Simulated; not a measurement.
**F₂HOSn radical: single points with varied inputs**

How do the results and run time of F₂HOSn radical respond when the settings are drawn wide?

Computed with an electronic-structure code, Gaussian basis. Level: the settings change from run to run.

## (1) The geometry

An earlier PBE0-D4 in a triple-zeta def2 set relaxation fixed the geometry. Sn takes a core potential in def2 sets; no spin-orbit term is included.

SMILES `[O][SnH]([F])[F]`, 5 atoms, charge 0, spin multiplicity 2.

Atoms are counted from 1 here; the program's logs count them from 0.

Bond lengths: O1–Sn2 1.968 Å, Sn2–F3 1.897 Å, Sn2–F4 1.897 Å, Sn2–H5 1.686 Å. Angles: O1–Sn2–F3 107.0°, O1–Sn2–F4 107.0°, O1–Sn2–H5 114.0°, F3–Sn2–F4 102.7°, F3–Sn2–H5 112.6°, F4–Sn2–H5 112.6°.

## (2) r2SCAN0/def2-TZVPP

This run has restricted open-shell orbitals, atoms shaken by 0.08 Å.

Contents of in.yaml:

```yaml
crystal:
  periodic: [false, false, false]
  atoms:
    - {symbol: O, position_ang: [-0.360917, -0.456206, 1.804668]}
    - {symbol: Sn, position_ang: [0.186149, 0.017625, 0.111053]}
    - {symbol: F, position_ang: [-0.805262, 1.599497, -0.263283]}
    - {symbol: F, position_ang: [-0.590529, -1.177251, -1.349429]}
    - {symbol: H, position_ang: [1.883138, 0.081269, -0.270813]}
basis:
  gaussian: {orbitals: def2-TZVPP}
magnetization: {spin_polarized: false, initial_magnetization: 1}
hamiltonian: {xc: {name: r2SCAN0}}
```

The run is started by

```sh
> dft run in.yaml --threads 4 --pin off --events-out ev --progress --plain --max-ram 10444MiB
```

The log of the run:

```text
Functional definition: r2SCAN0
  name "r2SCAN0"
  cite "Bursch, Neugebauer, Ehlert & Grimme, J. Chem. Phys. 156, 134105 (2022) doi:10.1063/5.0086040"
  cite "Furness, Kaplan, Ning, Perdew & Sun, J. Phys. Chem. Lett. 11, 8208 (2020) doi:10.1021/acs.jpclett.0c02405"
  cite "Furness, Kaplan, Ning, Perdew & Sun, J. Phys. Chem. Lett. 11, 9248 (2020) doi:10.1021/acs.jpclett.0c03077"
  parent r2scan
  parameter a = 0.25
  parameter k0 = 0.174
  parameter k1 = 0.065
  parameter a1 = 4.9479
  exchange = (1 - a)*r2scan_x(k0 = k0, k1 = k1, a1 = a1) + a*exact_x
  correlation = r2scan_c
983 factors; their error is unknown
mean field evaluation 1: about -13314.7889 eV, gradient 7.5e1 eV
mean field evaluation 2: about -13191.1557 eV, gradient 2.1e2 eV
mean field evaluation 4: about -13324.5024 eV, gradient 4.1e1 eV
mean field evaluation 8: about -13327.9395 eV, gradient 1.3e0 eV
mean field evaluation 16: about -13328.0433 eV, gradient 1.3e-2 eV
mean field evaluation 32: about -13328.0434 eV, gradient 2.8e-5 eV
mean field evaluation 64: about -13327.1725 eV, gradient 7.3e0 eV
mean field evaluation 96: about -13328.0208 eV, gradient 2.4e-1 eV
mean field -13328.04335005 eV, -489.7965590421 hartree, gradient 9.0e-6 eV, S^2 0.750000; 6 other end points of the search recorded, 0 dependent functions left out
reference -13328.04336097 eV, -489.7965594433 hartree; 25, 24 occupied and 132, 133 virtual orbitals, 983 factors
Total energy: -13328.04336097 eV, -489.7965594433 hartree
```

Run time: 27 s. Hardware: 4 threads of Arm Neoverse N1, shared host; peak memory 0.65 GiB.

## (3) MP2/def2-SVPD

This run has multiplicity 4.

Contents of in.yaml:

```yaml
crystal:
  periodic: [false, false, false]
  atoms:
    - {symbol: O, position_ang: [-0.379185, -0.578586, 1.803903]}
    - {symbol: Sn, position_ang: [0.125346, -0.008276, -0.011289]}
    - {symbol: F, position_ang: [-0.809954, 1.602930, -0.367552]}
    - {symbol: F, position_ang: [-0.674349, -1.231975, -1.219873]}
    - {symbol: H, position_ang: [1.788142, 0.142308, -0.246590]}
basis:
  gaussian: {orbitals: def2-SVPD}
magnetization: {spin_polarized: true, initial_magnetization: 3}
hamiltonian: {xc: {name: HF}}
correlation: {method: mp2}
```

Same command.

The log of the run:

```text
Functional definition: HF
  name "HF"
  cite "Fock, Z. Phys. 61, 126 (1930) doi:10.1007/BF01340294"
  parent pbe
  exchange = exact_x
  correlation = 0
1168 factors; integrals over basis functions are off by at most 2.3e-4 eV
mean field evaluation 1: about -13253.5788 eV, gradient 3.1e1 eV
mean field evaluation 2: about -13253.7196 eV, gradient 3.1e1 eV
mean field evaluation 4: about -13258.4023 eV, gradient 4.3e0 eV
mean field evaluation 8: about -13259.1677 eV, gradient 7.9e-1 eV
mean field evaluation 16: about -13259.3113 eV, gradient 2.1e-1 eV
mean field evaluation 32: about -13258.6804 eV, gradient 6.0e0 eV
mean field evaluation 64: about -13259.2415 eV, gradient 5.7e-1 eV
mean field -13259.31684637 eV, -487.2709066164 hartree, gradient 5.5e-6 eV, S^2 3.772890; 7 other end points of the search recorded, 0 dependent functions left out
7 core orbitals not correlated: weight in the atoms' cores, before any rotation towards them, 1.000 or more for the frozen orbitals, at most 0.000 for the correlated occupied ones
reference -13259.31684637 eV, -487.2709066164 hartree; 19, 16 occupied and 83, 86 virtual orbitals, 1168 factors
second order -17.08753585 eV of doubles, -0.00000000 eV of singles
Total energy: -13276.40438222 eV, -487.8988619764 hartree
```

Run time: 4.7 s. Hardware: 4 threads of Arm Neoverse N1, shared host; peak memory 0.4 GiB.

⟨S²⟩ 3.773.

## (4) CAM-B3LYP/ANO-RCC-VTZP

This run has a point charge of -1.00 e beside it, D3(BJ) with three-body dispersion, high accuracy, the search for lower states set to full.

in.yaml, as its differences from that of step 3:

```diff
@@ -9,5 +9,6 @@
 basis:
-  gaussian: {orbitals: def2-SVPD}
-magnetization: {spin_polarized: true, initial_magnetization: 3}
-hamiltonian: {xc: {name: HF}}
-correlation: {method: mp2}
+  gaussian: {orbitals: ANO-RCC-VTZP, point_charges: [{charge: -1.00, position_ang: [5.457, -0.735, 0.658]}]}
+magnetization: {spin_polarized: true, initial_magnetization: 1}
+hamiltonian: {xc: {name: CAM-B3LYP}, dispersion: d3bjatm}
+accuracy: high
+scf: {lower_state_search: full}
```

Same command.

The log of the run:

```text
Functional definition: CAM-B3LYP
  name "CAM-B3LYP"
  cite "Yanai, Tew & Handy, Chem. Phys. Lett. 393, 51 (2004) doi:10.1016/j.cplett.2004.06.011"
  cite "Iikura, Tsuneda, Yanai & Hirao, J. Chem. Phys. 115, 3540 (2001) doi:10.1063/1.1383587"
  cite "Becke, Phys. Rev. A 38, 3098 (1988) doi:10.1103/PhysRevA.38.3098"
  cite "Lee, Yang & Parr, Phys. Rev. B 37, 785 (1988) doi:10.1103/PhysRevB.37.785"
  cite "Vosko, Wilk & Nusair, Can. J. Phys. 58, 1200 (1980) doi:10.1139/p80-159"
  parameter alpha = 0.19
  parameter beta = 0.46
  parameter omega = 0.33/bohr
  parameter ac = 0.81
  # Exact exchange under (alpha + beta erf(omega r))/r, Becke's under what is left of 1/r.
  exchange = (1 - alpha - beta)*b88_x + beta*b88_x_sr(omega) + alpha*exact_x + beta*exact_x_lr(omega)
  correlation = (1 - ac)*vwn5_c + ac*lyp_c
3237 factors; integrals over basis functions are off by at most 4.5e-9 eV
542 factors; integrals over basis functions are off by at most 1.6e-9 eV
mean field evaluation 1: about -175572.1824 eV, gradient 5.6e1 eV
mean field evaluation 2: about -175572.2356 eV, gradient 5.6e1 eV
mean field evaluation 4: about -175582.2543 eV, gradient 2.6e1 eV
mean field evaluation 8: about -175585.5271 eV, gradient 1.0e0 eV
mean field evaluation 16: about -175585.6196 eV, gradient 5.4e-2 eV
mean field evaluation 32: about -175585.6198 eV, gradient 1.4e-3 eV
mean field evaluation 64: about -175570.7946 eV, gradient 4.1e1 eV
mean field evaluation 96: about -175584.9428 eV, gradient 9.9e0 eV
mean field evaluation 128: about -175582.2778 eV, gradient 5.3e0 eV
mean field evaluation 160: about -175585.5260 eV, gradient 9.1e-1 eV
mean field -175585.61981782 eV, -6452.6525120970 hartree, gradient 2.3e-8 eV, S^2 0.753977; 9 other end points of the search recorded, 0 dependent functions left out
reference -175585.61983698 eV, -6452.6525128013 hartree; 39, 38 occupied and 133, 134 virtual orbitals, 3237 factors
Total energy: -175585.67935383 eV, -6452.6547000050 hartree
Relativity: scalar
```

Run time: 3 min. Hardware: 4 threads of Arm Neoverse N1, shared host; peak memory 1.8 GiB.

⟨S²⟩ 0.754.

## (5) B2PLYP/def2-SVP

Options: charge +1, multiplicity 1.

Contents of in.yaml:

```yaml
crystal:
  periodic: [false, false, false]
  atoms:
    - {symbol: O, position_ang: [-0.379185, -0.578586, 1.803903]}
    - {symbol: Sn, position_ang: [0.125346, -0.008276, -0.011289]}
    - {symbol: F, position_ang: [-0.809954, 1.602930, -0.367552]}
    - {symbol: F, position_ang: [-0.674349, -1.231975, -1.219873]}
    - {symbol: H, position_ang: [1.788142, 0.142308, -0.246590]}
basis:
  gaussian: {orbitals: def2-SVP}
total_charge: 1
hamiltonian: {xc: {name: B2PLYP}}
```

Launched as before.

The log of the run:

```text
Functional definition: B2PLYP
  name "B2PLYP"
  cite "Grimme, J. Chem. Phys. 124, 034108 (2006) doi:10.1063/1.2148954"
  cite "Becke, Phys. Rev. A 38, 3098 (1988) doi:10.1103/PhysRevA.38.3098"
  cite "Lee, Yang & Parr, Phys. Rev. B 37, 785 (1988) doi:10.1103/PhysRevB.37.785"
  parameter a = 0.53
  parameter c = 0.27
  exchange = (1 - a)*b88_x + a*exact_x
  correlation = (1 - c)*lyp_c + c*(mp2_os + mp2_ss)
771 factors; integrals over basis functions are off by at most 3.9e-4 eV
mean field evaluation 1: about -13261.5673 eV, gradient 1.0e2 eV
mean field evaluation 2: about -13261.6925 eV, gradient 1.0e2 eV
mean field evaluation 4: about -13256.0152 eV, gradient 1.1e2 eV
mean field evaluation 8: about -13287.9796 eV, gradient 2.6e0 eV
mean field evaluation 16: about -13288.0674 eV, gradient 2.2e-1 eV
mean field evaluation 32: about -13288.0682 eV, gradient 1.7e-3 eV
mean field evaluation 64: about -13240.1416 eV, gradient 1.0e2 eV
mean field evaluation 96: about -13268.5688 eV, gradient 2.5e1 eV
mean field -13288.06823479 eV, -488.3275006523 hartree, gradient 8.5e-6 eV, S^2 0.000000; 4 other end points of the search recorded, 0 dependent functions left out; unrestricted orbitals would lower it
7 core orbitals not correlated: weight in the atoms' cores, before any rotation towards them, 1.000 or more for the frozen orbitals, at most 0.000 for the correlated occupied ones
reference -13288.06836254 eV, -488.3275053470 hartree; 17, 17 occupied and 49, 49 virtual orbitals, 771 factors
second order -21.91522446 eV of doubles, -0.00000000 eV of singles
Total energy: -13293.98547314 eV, -488.5449551510 hartree
```

Run time: 5.5 s. Hardware: 4 threads of Arm Neoverse N1, shared host.

## (6) PBEsol/def2-TZVPP

Set apart from the defaults: restricted open-shell orbitals, D4 dispersion.

in.yaml, as its differences from that of step 5:

```diff
@@ -9,4 +9,5 @@
 basis:
-  gaussian: {orbitals: def2-SVP}
-total_charge: 1
-hamiltonian: {xc: {name: B2PLYP}}
+  gaussian: {orbitals: def2-TZVPP}
+magnetization: {spin_polarized: false, initial_magnetization: 1}
+hamiltonian: {xc: {name: PBEsol}, dispersion: d4}
+output: {forces: true}
```

The command is unchanged.

The log of the run:

```text
Functional definition: PBEsol
  name "PBEsol"
  cite "Perdew et al., Phys. Rev. Lett. 100, 136406 (2008) doi:10.1103/PhysRevLett.100.136406"
  cite "Perdew, Burke & Ernzerhof, Phys. Rev. Lett. 77, 3865 (1996) doi:10.1103/PhysRevLett.77.3865"
  parent pbesol
  exchange = pbesol_x
  correlation = pbesol_c
910 factors; their error is unknown
mean field evaluation 1: about -13284.4391 eV, gradient 7.4e1 eV
mean field evaluation 2: about -13115.0097 eV, gradient 2.2e2 eV
mean field evaluation 4: about -13294.5065 eV, gradient 1.4e1 eV
mean field evaluation 8: about -13294.7989 eV, gradient 6.1e0 eV
mean field evaluation 16: about -13294.9517 eV, gradient 1.7e-1 eV
mean field evaluation 32: about -13294.8649 eV, gradient 5.5e0 eV
mean field evaluation 64: about -13243.5855 eV, gradient 9.4e1 eV
mean field -13294.95178034 eV, -488.5804662857 hartree, gradient 7.2e-6 eV, S^2 0.750000; 6 other end points of the search recorded, 0 dependent functions left out
the calculation of the forces begins
reference -13294.95182749 eV, -488.5804680181 hartree; 25, 24 occupied and 132, 133 virtual orbitals, 910 factors
Total energy: -13294.97896338 eV, -488.5814652436 hartree
Atom 0 at    -0.379185    -0.578586     1.803903 Å, force    -0.009533    -0.032854     0.108437 eV/Å
Atom 1 at     0.125346    -0.008276    -0.011289 Å, force     0.122676    -0.073864     0.265586 eV/Å
Atom 2 at    -0.809954     1.602930    -0.367552 Å, force    -0.167720     0.304998    -0.090195 eV/Å
Atom 3 at    -0.674349    -1.231975    -1.219873 Å, force    -0.142614    -0.218397    -0.248004 eV/Å
Atom 4 at     1.788142     0.142308    -0.246590 Å, force     0.197190     0.020118    -0.035823 eV/Å
Dipole moment:     0.620946     0.025648     0.013739 e Å
```

Wall time 14 s (4 threads of Arm Neoverse N1, shared host); peak memory 0.37 GiB.

Largest force 0.360 eV/Å, dipole 2.99 D.

[end of part 1 of 2]
